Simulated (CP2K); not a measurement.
**PBE/DZVP-MOLOPT-SR-GTH (core potential) run of C2H5Br (bromoethane)**

Aim: the vertical singlet–triplet gap of C2H5Br (bromoethane) at PBE/DZVP-MOLOPT-SR-GTH (core potential), from 2 runs. 

The calculation is run with CP2K 2026.2.

1 further run of the same task is left out (set aside as unsound or not needed).

**The experiment to reproduce.**

NIST CCCBDB quotes, for the gas: dipole moment 2.03 D.

How close the calculation comes is told below.

**1. The structure to begin with**

The species is C2H5Br (8 atoms), meant as a singlet with charge 0. As SMILES, `CCBr`. Geometry: relaxed at PBE0-D4/def2-TZVP.

Bond lengths: C1–C2 1.506 Å, C2–Br3 1.950 Å, C1–H4 1.095 Å, C1–H5 1.091 Å, C1–H6 1.091 Å, C2–H7 1.088 Å, C2–H8 1.088 Å. Some angles: C1–C2–Br3 111.6°, C1–C2–H7 112.5°, C1–C2–H8 112.5°, Br3–C2–H7 105.3°, Br3–C2–H8 105.3°, C2–C1–H4 109.4°, C2–C1–H5 111.3°, C2–C1–H6 111.3°, H7–C2–H8 109.2°, H4–C1–H5 108.3°.

**2. A single-point energy at PBE/DZVP-MOLOPT-SR-GTH (core potential)**

Contents of molecule.inp:

```
&GLOBAL
    PROJECT_NAME molecule
    RUN_TYPE ENERGY
    PRINT_LEVEL MEDIUM
&END GLOBAL

&FORCE_EVAL
    METHOD QUICKSTEP
    &DFT
        BASIS_SET_FILE_NAME BASIS_MOLOPT
        POTENTIAL_FILE_NAME GTH_POTENTIALS
        CHARGE 0
        MULTIPLICITY 1
        ! Quickstep
        &QS
            METHOD GPW
            EPS_DEFAULT 1.0E-10
        &END QS
        &MGRID
            CUTOFF 400
            REL_CUTOFF 50
            NGRIDS 4
        &END MGRID
        &POISSON
            PERIODIC NONE
            POISSON_SOLVER MULTIPOLE
        &END POISSON
        &SCF
            SCF_GUESS ATOMIC
            EPS_SCF 1.0E-06
            MAX_SCF 40
            &OT ON
                MINIMIZER DIIS
                PRECONDITIONER FULL_ALL
            &END OT
            &OUTER_SCF
                EPS_SCF 1.0E-06
                MAX_SCF 8
            &END OUTER_SCF
        &END SCF
        &XC
            &XC_FUNCTIONAL PBE
            &END XC_FUNCTIONAL
        &END XC
        ! extra output
        &PRINT
            &MOMENTS
                PERIODIC F
                REFERENCE COM
                MAX_MOMENT 1
            &END MOMENTS
            &MO_CUBES
                NLUMO 5
                NHOMO -1
                WRITE_CUBE F
            &END MO_CUBES
            &HIRSHFELD OFF
            &END HIRSHFELD
        &END PRINT
    &END DFT
    ! atoms, cell and kinds
    &SUBSYS
        ! vacuum box
        &CELL
            ABC [angstrom] 10.4 9.7 9.2
            PERIODIC NONE
        &END CELL
        &COORD
            C     -0.429100     0.590100    -0.328800
            C      0.243000    -0.639200     0.222500
            Br     1.994500    -0.223400     0.972400
            H     -1.406200     0.316400    -0.739300
            H      0.162900     1.040400    -1.126700
            H     -0.582800     1.339300     0.449000
            H      0.428800    -1.390300    -0.542500
            H     -0.318900    -1.090600     1.037600
        &END COORD
        &TOPOLOGY
            &CENTER_COORDINATES
            &END CENTER_COORDINATES
        &END TOPOLOGY
        &KIND C
            BASIS_SET DZVP-MOLOPT-SR-GTH-q4
            POTENTIAL GTH-PBE-q4
        &END KIND
        &KIND Br
            BASIS_SET DZVP-MOLOPT-SR-GTH-q7
            POTENTIAL GTH-PBE-q7
        &END KIND
        &KIND H
            BASIS_SET DZVP-MOLOPT-SR-GTH-q1
            POTENTIAL GTH-PBE-q1
        &END KIND
    &END SUBSYS
&END FORCE_EVAL
```

Command:

```
OMP_NUM_THREADS=1 cp2k.psmp -i molecule.inp > molecule.out 2>&1
```

What it wrote:

```text
CP2K| version string:                                       CP2K version 2026.2
[...]
 GLOBAL| Method name                                                        CP2K
[...]
 GLOBAL| Run type                                                         ENERGY
[...]
 DFT| Spin restricted Kohn-Sham (RKS) calculation                            RKS
 DFT| Multiplicity                                                             1
[...]
 DFT| Charge                                                                   0
[...]
 FUNCTIONAL| PBE:
 QS| Method:                                                                 GPW
[...]
 QS| Density cutoff [a.u.]:                                                200.0
[...]
 QS| Relative density cutoff [a.u.]:                                        25.0
[...]
                             - Atoms:                                          8
[...]
                             - Spherical basis functions:                     64
[...]
 Number of electrons:                                                         20
[...]
     1 OT DIIS     0.15E+00    4.2     0.20298727       -26.3275419666 -2.63E+01
[...]
    21 OT DIIS     0.15E+00    4.0     0.00000096       -27.7680399935 -5.68E-11
  *** SCF run converged in    21 steps ***
[...]
  Overlap energy of the core charge distribution:               0.00000157185880
  Self energy of the core charge distribution:                -61.36767524171744
  Core Hamiltonian energy:                                     17.09922765837608
  Hartree energy:                                              24.40108286316773
  Exchange-correlation energy:                                 -7.90067684520095
  Total energy:                                               -27.76803999351579
[...]
                     Mulliken Population Analysis
 #  Atom  Element  Kind  Atomic population                           Net charge
       1     C        1          4.239578                             -0.239578
       2     C        1          4.152245                             -0.152245
       3     Br       2          7.099719                             -0.099719
       4     H        3          0.906718                              0.093282
       5     H        3          0.906516                              0.093484
       6     H        3          0.906893                              0.093107
       7     H        3          0.894014                              0.105986
       8     H        3          0.894318                              0.105682
 # Total charge                             20.000000                 -0.000000
[...]
  Dipole moment [Debye]
    X= -0.1832001E+01 Y= -0.1772220E+00 Z= -0.8431286E+00  Total=      2.0244756
[...]
 HOMO - LUMO gap [eV] :    5.762742
 ENERGY| Total FORCE_EVAL ( QS ) energy [hartree]            -27.768039993515785
[...]
```

It took 89 s on 1 thread of Intel Xeon at 2.50GHz (Skylake/Cascade Lake), shared host; peak memory 0.8 GiB.

**3. The triplet at the same level**

Contents of molecule.xyz:

```xyz
8

C     -0.429100     0.590100    -0.328800
C      0.243000    -0.639200     0.222500
Br     1.994500    -0.223400     0.972400
H     -1.406200     0.316400    -0.739300
H      0.162900     1.040400    -1.126700
H     -0.582800     1.339300     0.449000
H      0.428800    -1.390300    -0.542500
H     -0.318900    -1.090600     1.037600
```

Contents of job.inp:

```
&GLOBAL
 PROJECT_NAME job
 RUN_TYPE ENERGY
 PRINT_LEVEL MEDIUM
&END GLOBAL

&FORCE_EVAL
 METHOD QUICKSTEP
 &DFT
  BASIS_SET_FILE_NAME BASIS_MOLOPT
  POTENTIAL_FILE_NAME GTH_POTENTIALS
  CHARGE 0
  MULTIPLICITY 3
  SPIN_POLARIZED T
  &QS
   METHOD GPW
   EPS_DEFAULT 1.0E-10
  &END QS
  ! real-space grids
  &MGRID
   CUTOFF 400
   REL_CUTOFF 50
   NGRIDS 4
  &END MGRID
  &POISSON
   PERIODIC NONE
   POISSON_SOLVER MULTIPOLE
  &END POISSON
  ! SCF settings
  &SCF
   SCF_GUESS ATOMIC
   EPS_SCF 1.0E-06
   MAX_SCF 40
   &OT ON
    MINIMIZER DIIS
    PRECONDITIONER FULL_ALL
   &END OT
   &OUTER_SCF
    EPS_SCF 1.0E-06
    MAX_SCF 10
   &END OUTER_SCF
  &END SCF
  &XC
   &XC_FUNCTIONAL PBE
   &END XC_FUNCTIONAL
  &END XC
  ! extra output
  &PRINT
   &MOMENTS
    PERIODIC F
    REFERENCE COM
    MAX_MOMENT 1
   &END MOMENTS
   &MO_CUBES
    NLUMO 3
    NHOMO -1
    WRITE_CUBE F
   &END MO_CUBES
   &HIRSHFELD OFF
   &END HIRSHFELD
  &END PRINT
 &END DFT
 ! atoms, cell and kinds
 &SUBSYS
  &CELL
   ABC [angstrom] 10.4 9.7 9.2
   PERIODIC NONE
  &END CELL
  &TOPOLOGY
   COORD_FILE_NAME molecule.xyz
   COORD_FILE_FORMAT XYZ
   &CENTER_COORDINATES
   &END CENTER_COORDINATES
  &END TOPOLOGY
  &KIND C
   BASIS_SET DZVP-MOLOPT-SR-GTH-q4
   POTENTIAL GTH-PBE-q4
  &END KIND
  &KIND Br
   BASIS_SET DZVP-MOLOPT-SR-GTH-q7
   POTENTIAL GTH-PBE-q7
  &END KIND
  &KIND H
   BASIS_SET DZVP-MOLOPT-SR-GTH-q1
   POTENTIAL GTH-PBE-q1
  &END KIND
 &END SUBSYS
&END FORCE_EVAL
```

Command:

```
OMP_NUM_THREADS=1 cp2k.psmp -i job.inp > job.out 2>&1
```

What it wrote, cut to the lines that bear on the results:

```text
CP2K| version string:                                       CP2K version 2026.2
[...]
 GLOBAL| Method name                                                        CP2K
[...]
 GLOBAL| Run type                                                         ENERGY
[...]
 DFT| Spin unrestricted (spin-polarized) Kohn-Sham calculation               UKS
 DFT| Multiplicity                                                             3
[...]
 DFT| Charge                                                                   0
[...]
 FUNCTIONAL| PBE:
 QS| Method:                                                                 GPW
[...]
 QS| Density cutoff [a.u.]:                                                200.0
[...]
 QS| Relative density cutoff [a.u.]:                                        25.0
[...]
                             - Atoms:                                          8
[...]
                             - Spherical basis functions:                     64
[...]
 Number of electrons:                                                         11
[...]
     1 OT DIIS     0.15E+00    6.2     0.08997314       -26.1702402041 -2.62E+01
[...]
     8 OT DIIS     0.15E+00    7.8     0.00000062       -27.5577527681 -3.00E-08
  *** SCF run converged in     8 steps ***
[...]
  Overlap energy of the core charge distribution:               0.00000157185880
  Self energy of the core charge distribution:                -61.36767524171744
  Core Hamiltonian energy:                                     17.39199234479513
  Hartree energy:                                              24.34359563660646
  Exchange-correlation energy:                                 -7.92566707968364
  Total energy:                                               -27.55775276814070
[...]
                     Mulliken Population Analysis
 #  Atom  Element  Kind  Atomic population (alpha,beta) Net charge  Spin moment
       1     C        1         2.131483     2.139586    -0.271069    -0.008103
       2     C        1         2.455222     1.816118    -0.271340     0.639104
       3     Br       2         4.066806     2.835846     0.097348     1.230960
       4     H        3         0.470237     0.445935     0.083828     0.024302
[...]
  Dipole moment [Debye]
    X= -0.8206721E+00 Y= -0.2341023E+00 Z= -0.3442944E+00  Total=      0.9202419
[...]
 HOMO - LUMO gap [eV] :    0.204064
 ENERGY| Total FORCE_EVAL ( QS ) energy [hartree]            -27.557752768140698
[...]
```

It took 5.6 min on 1 thread of Intel Xeon at 2.50GHz (Skylake/Cascade Lake), shared host; peak memory 0.99 GiB.

**4. Results**

At PBE/DZVP-MOLOPT-SR-GTH (core potential):

```
                                        quantity         value
                           singlet: total energy  -27.76804 Eh
                          singlet: dipole moment        2.02 D
                            singlet: HOMO energy      -6.37 eV
                            singlet: LUMO energy      -0.61 eV
                          singlet: HOMO–LUMO gap       5.76 eV
                           triplet: total energy  -27.55775 Eh
                          triplet: dipole moment        0.92 D
     triplet: HOMO energy (highest over α and β)      -0.97 eV
                                   triplet: ⟨S²⟩         2.003
vertical energy of the triplet above the singlet      5.722 eV
```

**Reading.** At this shape the triplet lies 5.72 eV (552 kJ/mol) above the singlet. At PBE/DZVP-MOLOPT-SR-GTH: Experiment gives 2.03 D for the dipole moment (NIST CCCBDB), so the computed value is within 0.01 D.
